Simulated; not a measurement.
# C₅H₅NO: one molecule under many settings

Aim: run C₅H₅NO under a spread of inputs, and see what each costs and gives.

Computed with an electronic-structure code, Gaussian basis. Level: the settings change from run to run.

## (1) The geometry

An earlier PBE0-D4 in a triple-zeta def2 set relaxation fixed the geometry.

SMILES `Oc1ccncc1`, 12 atoms, charge 0, spin multiplicity 1.

Atoms are counted from 1 here; the program's logs count them from 0.

Bond lengths: O1–C2 1.347 Å, O1–H8 0.962 Å, C2–C3 1.389 Å, C2–C7 1.389 Å, C3–C4 1.383 Å, C3–H9 1.083 Å, C4–N5 1.331 Å, C4–H10 1.087 Å, N5–C6 1.327 Å, C6–C7 1.385 Å, C6–H11 1.087 Å, C7–H12 1.085 Å. Angles: C2–O1–H8 109.6°, O1–C2–C3 118.4°, O1–C2–C7 123.2°, C3–C2–C7 118.4°, C2–C3–C4 118.1°, C2–C3–H9 120.3°, C4–C3–H9 121.6°, C3–C4–N5 124.5°, C3–C4–H10 119.4°, N5–C4–H10 116.1°, C4–N5–C6 116.5°, N5–C6–C7 124.2°, N5–C6–H11 116.3°, C7–C6–H11 119.5°, C2–C7–C6 118.3°, C2–C7–H12 121.2°, C6–C7–H12 120.5°.

## (2) RPBE/6-31G

This run has charge +1, multiplicity 2, the search for lower states set to full.

Input file in.yaml:

```yaml
crystal:
  periodic: [false, false, false]
  atoms:
    - {symbol: O, position_ang: [-0.055078, -1.744058, 1.456401]}
    - {symbol: C, position_ang: [-0.012642, -0.702097, 0.603436]}
    - {symbol: C, position_ang: [0.735406, 0.412221, 0.959887]}
    - {symbol: C, position_ang: [0.775149, 1.478551, 0.080428]}
    - {symbol: N, position_ang: [0.143724, 1.513198, -1.090306]}
    - {symbol: C, position_ang: [-0.565716, 0.438805, -1.412599]}
    - {symbol: C, position_ang: [-0.680288, -0.687732, -0.614617]}
    - {symbol: H, position_ang: [-0.604610, -2.441227, 1.085858]}
    - {symbol: H, position_ang: [1.268051, 0.433856, 1.902127]}
    - {symbol: H, position_ang: [1.353848, 2.361659, 0.337347]}
    - {symbol: H, position_ang: [-1.080040, 0.470782, -2.369500]}
    - {symbol: H, position_ang: [-1.277793, -1.533958, -0.938463]}
basis:
  gaussian: {orbitals: 6-31G}
total_charge: 1
magnetization: {spin_polarized: true, initial_magnetization: 1}
hamiltonian: {xc: {name: RPBE}}
scf: {lower_state_search: full}
output: {forces: true}
```

Launch:

```sh
$ dft run in.yaml --threads 4 --pin off --events-out ev --progress --plain --max-ram 10444MiB
```

The log of the run (excerpt; [...] marks lines left out):

```text
Functional definition: RPBE
  name "RPBE"
  cite "Hammer, Hansen & Nørskov, Phys. Rev. B 59, 7413 (1999) doi:10.1103/PhysRevB.59.7413"
  cite "Perdew, Burke & Ernzerhof, Phys. Rev. Lett. 77, 3865 (1996) doi:10.1103/PhysRevLett.77.3865"
[...]
1002 factors; integrals over basis functions are off by at most 2.1e-4 eV
[...]
mean field -8792.07708802 eV, -323.1028735010 hartree, gradient 1.6e-5 eV, S^2 0.755659; 9 other end points of the search recorded, 0 dependent functions left out
[...]
reference -8792.07711194 eV, -323.1028743800 hartree; 25, 24 occupied and 48, 49 virtual orbitals, 1002 factors
Total energy: -8792.07711194 eV, -323.1028743800 hartree
Atom 0 at    -0.055078    -1.744058     1.456401 Å, force     0.532953     0.593001     0.813593 eV/Å
Atom 1 at    -0.012642    -0.702097     0.603436 Å, force     0.237134    -0.503779     0.245506 eV/Å
Atom 2 at     0.735406     0.412221     0.959887 Å, force     0.688605     0.418702     0.855368 eV/Å
Atom 3 at     0.775149     1.478551     0.080428 Å, force     0.967290     2.749185     1.286952 eV/Å
Atom 4 at     0.143724     1.513198    -1.090306 Å, force     1.028323    -1.242680     0.241863 eV/Å
Atom 5 at    -0.565716     0.438805    -1.412599 Å, force    -2.235707    -0.087779    -2.184395 eV/Å
Atom 6 at    -0.680288    -0.687732    -0.614617 Å, force    -0.529047    -0.596482    -0.844322 eV/Å
Atom 7 at    -0.604610    -2.441227     1.085858 Å, force    -0.855278    -1.480438    -0.141460 eV/Å
Atom 8 at     1.268051     0.433856     1.902127 Å, force     0.355550     0.080521     0.146198 eV/Å
Atom 9 at     1.353848     2.361659     0.337347 Å, force     0.163414     0.227959     0.130228 eV/Å
Atom 10 at    -1.080040     0.470782    -2.369500 Å, force    -0.263916     0.001746    -0.206928 eV/Å
Atom 11 at    -1.277793    -1.533958    -0.938463 Å, force    -0.089322    -0.159958    -0.342603 eV/Å
Dipole moment:    -0.235143    -0.269794    -0.101231 e Å
```

Run time: 9 s. Hardware: 4 threads of Intel Xeon, shared host.

Largest force 3.186 eV/Å, ⟨S²⟩ 0.756.

## (3) rPW86-PBE/def2-TZVP

Set apart from the defaults: charge +1, multiplicity 2, D3(BJ) with three-body dispersion, relativity set to scalar.

Edit in.yaml of step 2 so:

```diff
@@ -16,7 +16,6 @@
 basis:
-  gaussian: {orbitals: 6-31G}
+  gaussian: {orbitals: def2-TZVP}
 total_charge: 1
 magnetization: {spin_polarized: true, initial_magnetization: 1}
-hamiltonian: {xc: {name: RPBE}}
-scf: {lower_state_search: full}
+hamiltonian: {xc: {name: rPW86-PBE}, dispersion: d3bjatm, pseudopotentials: {relativity: scalar}}
 output: {forces: true}
```

Launched as before.

The log of the run (excerpt; [...] marks lines left out):

```text
Functional definition: rPW86-PBE
  name "rPW86-PBE"
  cite "Murray, Lee & Langreth, J. Chem. Theory Comput. 5, 2754 (2009) doi:10.1021/ct900365q"
  cite "Perdew, Burke & Ernzerhof, Phys. Rev. Lett. 77, 3865 (1996) doi:10.1103/PhysRevLett.77.3865"
  parent pbe
[...]
1426 factors; their error is unknown
[...]
mean field -8820.23602931 eV, -324.1376955064 hartree, gradient 5.6e-6 eV, S^2 0.757602; 12 other end points of the search recorded, 0 dependent functions left out
[...]
reference -8820.23613157 eV, -324.1376992645 hartree; 25, 24 occupied and 222, 223 virtual orbitals, 1426 factors
Total energy: -8820.54137583 eV, -324.1489167841 hartree
Relativity: scalar
Atom 0 at    -0.055078    -1.744058     1.456401 Å, force     0.373099     1.227632    -0.023980 eV/Å
Atom 1 at    -0.012642    -0.702097     0.603436 Å, force     0.069244    -1.194001     0.600396 eV/Å
Atom 2 at     0.735406     0.412221     0.959887 Å, force     0.579731     0.540764     0.461186 eV/Å
Atom 3 at     0.775149     1.478551     0.080428 Å, force     0.237166     1.963123     0.852145 eV/Å
Atom 4 at     0.143724     1.513198    -1.090306 Å, force     1.136090    -1.669260     0.516936 eV/Å
Atom 5 at    -0.565716     0.438805    -1.412599 Å, force    -1.711329     0.058287    -1.181924 eV/Å
Atom 6 at    -0.680288    -0.687732    -0.614617 Å, force    -0.325323    -0.227146    -0.849125 eV/Å
Atom 7 at    -0.604610    -2.441227     1.085858 Å, force    -0.545254    -0.831166    -0.171347 eV/Å
Atom 8 at     1.268051     0.433856     1.902127 Å, force     0.273458     0.055356    -0.004233 eV/Å
Atom 9 at     1.353848     2.361659     0.337347 Å, force     0.059899     0.110203     0.092335 eV/Å
Atom 10 at    -1.080040     0.470782    -2.369500 Å, force    -0.190915     0.011310    -0.061756 eV/Å
Atom 11 at    -1.277793    -1.533958    -0.938463 Å, force     0.044133    -0.045102    -0.230633 eV/Å
Dipole moment:    -0.202412    -0.294109    -0.029897 e Å
```

Wall time 39 s (4 threads of Intel Xeon, shared host); peak memory 0.9 GiB.

Largest force 2.153 eV/Å, ⟨S²⟩ 0.758.

## (4) wPBEh/6-31G*

This run has multiplicity 3.

Edit in.yaml of step 3 so:

```diff
@@ -16,6 +16,5 @@
 basis:
-  gaussian: {orbitals: def2-TZVP}
-total_charge: 1
-magnetization: {spin_polarized: true, initial_magnetization: 1}
-hamiltonian: {xc: {name: rPW86-PBE}, dispersion: d3bjatm, pseudopotentials: {relativity: scalar}}
+  gaussian: {orbitals: "6-31G*"}
+magnetization: {spin_polarized: true, initial_magnetization: 2}
+hamiltonian: {xc: {name: wPBEh}}
 output: {forces: true}
```

Same command.

The log of the run (excerpt; [...] marks lines left out):

```text
Functional definition: wPBEh
  name "wPBEh"
  cite "Heyd, Scuseria & Ernzerhof, J. Chem. Phys. 118, 8207 (2003) doi:10.1063/1.1564060"
  cite "Krukau, Vydrov, Izmaylov & Scuseria, J. Chem. Phys. 125, 224106 (2006) doi:10.1063/1.2404663"
  cite "Heyd & Scuseria, J. Chem. Phys. 120, 7274 (2004) doi:10.1063/1.1668634"
  cite "Ernzerhof & Perdew, J. Chem. Phys. 109, 3313 (1998) doi:10.1063/1.476928"
  cite "Perdew, Burke & Ernzerhof, Phys. Rev. Lett. 77, 3865 (1996) doi:10.1103/PhysRevLett.77.3865"
  parent pbe
[...]
1144 factors; integrals over basis functions are off by at most 1.0e-3 eV
119 factors; integrals over basis functions are off by at most 2.2e-7 eV
[...]
mean field -8789.26761888 eV, -322.9996274144 hartree, gradient 4.7e-6 eV, S^2 2.057796; 13 other end points of the search recorded, 0 dependent functions left out
[...]
Atom 2 at     0.735406     0.412221     0.959887 Å, force     0.068406    -3.883931     3.588068 eV/Å
Atom 3 at     0.775149     1.478551     0.080428 Å, force     0.098664     4.425686    -3.769663 eV/Å
Atom 4 at     0.143724     1.513198    -1.090306 Å, force     0.391617     0.428198     0.325040 eV/Å
Atom 5 at    -0.565716     0.438805    -1.412599 Å, force     0.159045     3.759681    -3.066548 eV/Å
Atom 6 at    -0.680288    -0.687732    -0.614617 Å, force    -0.226991    -4.057821     3.209236 eV/Å
Atom 7 at    -0.604610    -2.441227     1.085858 Å, force    -0.153231    -0.146607    -0.145739 eV/Å
Atom 8 at     1.268051     0.433856     1.902127 Å, force    -0.001726    -0.061667     0.051914 eV/Å
Atom 9 at     1.353848     2.361659     0.337347 Å, force     0.008642     0.052581    -0.031396 eV/Å
Atom 10 at    -1.080040     0.470782    -2.369500 Å, force    -0.001674     0.047260    -0.045088 eV/Å
Atom 11 at    -1.277793    -1.533958    -0.938463 Å, force    -0.010763    -0.067145     0.040550 eV/Å
Dipole moment:    -0.175682    -0.523975     0.150091 e Å
```

Wall time 24 s (4 threads of Intel Xeon, shared host); peak memory 0.45 GiB.

Largest force 5.814 eV/Å, dipole 2.75 D, ⟨S²⟩ 2.058.

## (5) r2SCAN50/6-31G

Set apart from the defaults: high accuracy.

Edit in.yaml of step 4 so:

```diff
@@ -16,5 +16,4 @@
 basis:
-  gaussian: {orbitals: "6-31G*"}
-magnetization: {spin_polarized: true, initial_magnetization: 2}
-hamiltonian: {xc: {name: wPBEh}}
-output: {forces: true}
+  gaussian: {orbitals: 6-31G}
+hamiltonian: {xc: {name: r2SCAN50}}
+accuracy: high
```

The command is unchanged.

The log of the run (excerpt; [...] marks lines left out):

```text
Functional definition: r2SCAN50
  name "r2SCAN50"
  cite "Bursch, Neugebauer, Ehlert & Grimme, J. Chem. Phys. 156, 134105 (2022) doi:10.1063/5.0086040"
  cite "Furness, Kaplan, Ning, Perdew & Sun, J. Phys. Chem. Lett. 11, 8208 (2020) doi:10.1021/acs.jpclett.0c02405"
  cite "Furness, Kaplan, Ning, Perdew & Sun, J. Phys. Chem. Lett. 11, 9248 (2020) doi:10.1021/acs.jpclett.0c03077"
  parent r2scan
[...]
1923 factors; integrals over basis functions are off by at most 3.4e-9 eV
[...]
mean field -8792.92600912 eV, -323.1340707758 hartree, gradient 2.6e-8 eV, S^2 0.000000; 0 other end points of the search recorded, 0 dependent functions left out
reference -8792.92600942 eV, -323.1340707868 hartree; 25, 25 occupied and 48, 48 virtual orbitals, 1923 factors
Total energy: -8792.92600942 eV, -323.1340707868 hartree
```

Wall time 3.3 s (4 threads of Intel Xeon, shared host); peak memory 0.35 GiB.

## (6) r2SCAN/STO-3G

This run has atoms shaken by 0.03 Å, high accuracy, the search for lower states set to full.

Input file in.yaml:

```yaml
crystal:
  periodic: [false, false, false]
  atoms:
    - {symbol: O, position_ang: [-0.038139, -1.773859, 1.455247]}
    - {symbol: C, position_ang: [-0.076756, -0.641060, 0.576217]}
    - {symbol: C, position_ang: [0.712417, 0.408084, 1.000537]}
    - {symbol: C, position_ang: [0.765792, 1.538691, 0.099303]}
    - {symbol: N, position_ang: [0.152857, 1.505516, -1.076625]}
    - {symbol: C, position_ang: [-0.586915, 0.520971, -1.391198]}
    - {symbol: C, position_ang: [-0.680035, -0.724813, -0.665521]}
    - {symbol: H, position_ang: [-0.607573, -2.463472, 1.121271]}
    - {symbol: H, position_ang: [1.286890, 0.409031, 1.927824]}
    - {symbol: H, position_ang: [1.375175, 2.306727, 0.356283]}
    - {symbol: H, position_ang: [-1.099292, 0.460773, -2.392971]}
    - {symbol: H, position_ang: [-1.291033, -1.520813, -0.901969]}
basis:
  gaussian: {orbitals: STO-3G}
hamiltonian: {xc: {name: r2SCAN}}
accuracy: high
scf: {lower_state_search: full}
output: {forces: true}
```

The command is unchanged.

The log of the run (excerpt; [...] marks lines left out):

```text
Functional definition: r2SCAN
  name "r2SCAN"
  cite "Furness, Kaplan, Ning, Perdew & Sun, J. Phys. Chem. Lett. 11, 8208 (2020) doi:10.1021/acs.jpclett.0c02405"
  cite "Furness, Kaplan, Ning, Perdew & Sun, J. Phys. Chem. Lett. 11, 9248 (2020) doi:10.1021/acs.jpclett.0c03077"
  parent r2scan
[...]
891 factors; integrals over basis functions are off by at most 4.4e-9 eV
[...]
mean field -8685.48125207 eV, -319.1855487831 hartree, gradient 4.3e-8 eV, S^2 0.000000; 0 other end points of the search recorded, 0 dependent functions left out
[...]
reference -8685.48125258 eV, -319.1855488016 hartree; 25, 25 occupied and 15, 15 virtual orbitals, 891 factors
Total energy: -8685.48125258 eV, -319.1855488016 hartree
Atom 0 at    -0.038139    -1.773859     1.455247 Å, force     2.818720     3.735004     1.995855 eV/Å
Atom 1 at    -0.076756    -0.641060     0.576217 Å, force     0.088160    -4.743604     2.104475 eV/Å
Atom 2 at     0.712417     0.408084     1.000537 Å, force     0.787263     3.651584    -1.261506 eV/Å
Atom 3 at     0.765792     1.538691     0.099303 Å, force    -0.952603    -5.751040     2.901020 eV/Å
Atom 4 at     0.152857     1.505516    -1.076625 Å, force     1.789183     6.197740    -1.535847 eV/Å
Atom 5 at    -0.586915     0.520971    -1.391198 Å, force    -3.885643    -7.281420    -2.671990 eV/Å
Atom 6 at    -0.680035    -0.724813    -0.665521 Å, force     0.940536     4.711096     0.143975 eV/Å
Atom 7 at    -0.607573    -2.463472     1.121271 Å, force    -2.653286    -2.460994    -2.184330 eV/Å
Atom 8 at     1.286890     0.409031     1.927824 Å, force    -0.134499    -0.197067     0.272511 eV/Å
Atom 9 at     1.375175     2.306727     0.356283 Å, force     2.559819     3.740786     0.826448 eV/Å
Atom 10 at    -1.099292     0.460773    -2.392971 Å, force     0.403483     0.764136     0.533673 eV/Å
Atom 11 at    -1.291033    -1.520813    -0.901969 Å, force    -1.761133    -2.366221    -1.124285 eV/Å
Dipole moment:    -0.180982    -0.470568     0.157103 e Å
```

Wall time 2.6 s (4 threads of Intel Xeon, shared host).

Largest force 8.675 eV/Å, dipole 2.54 D.

(Continued in part 2 of 2.)
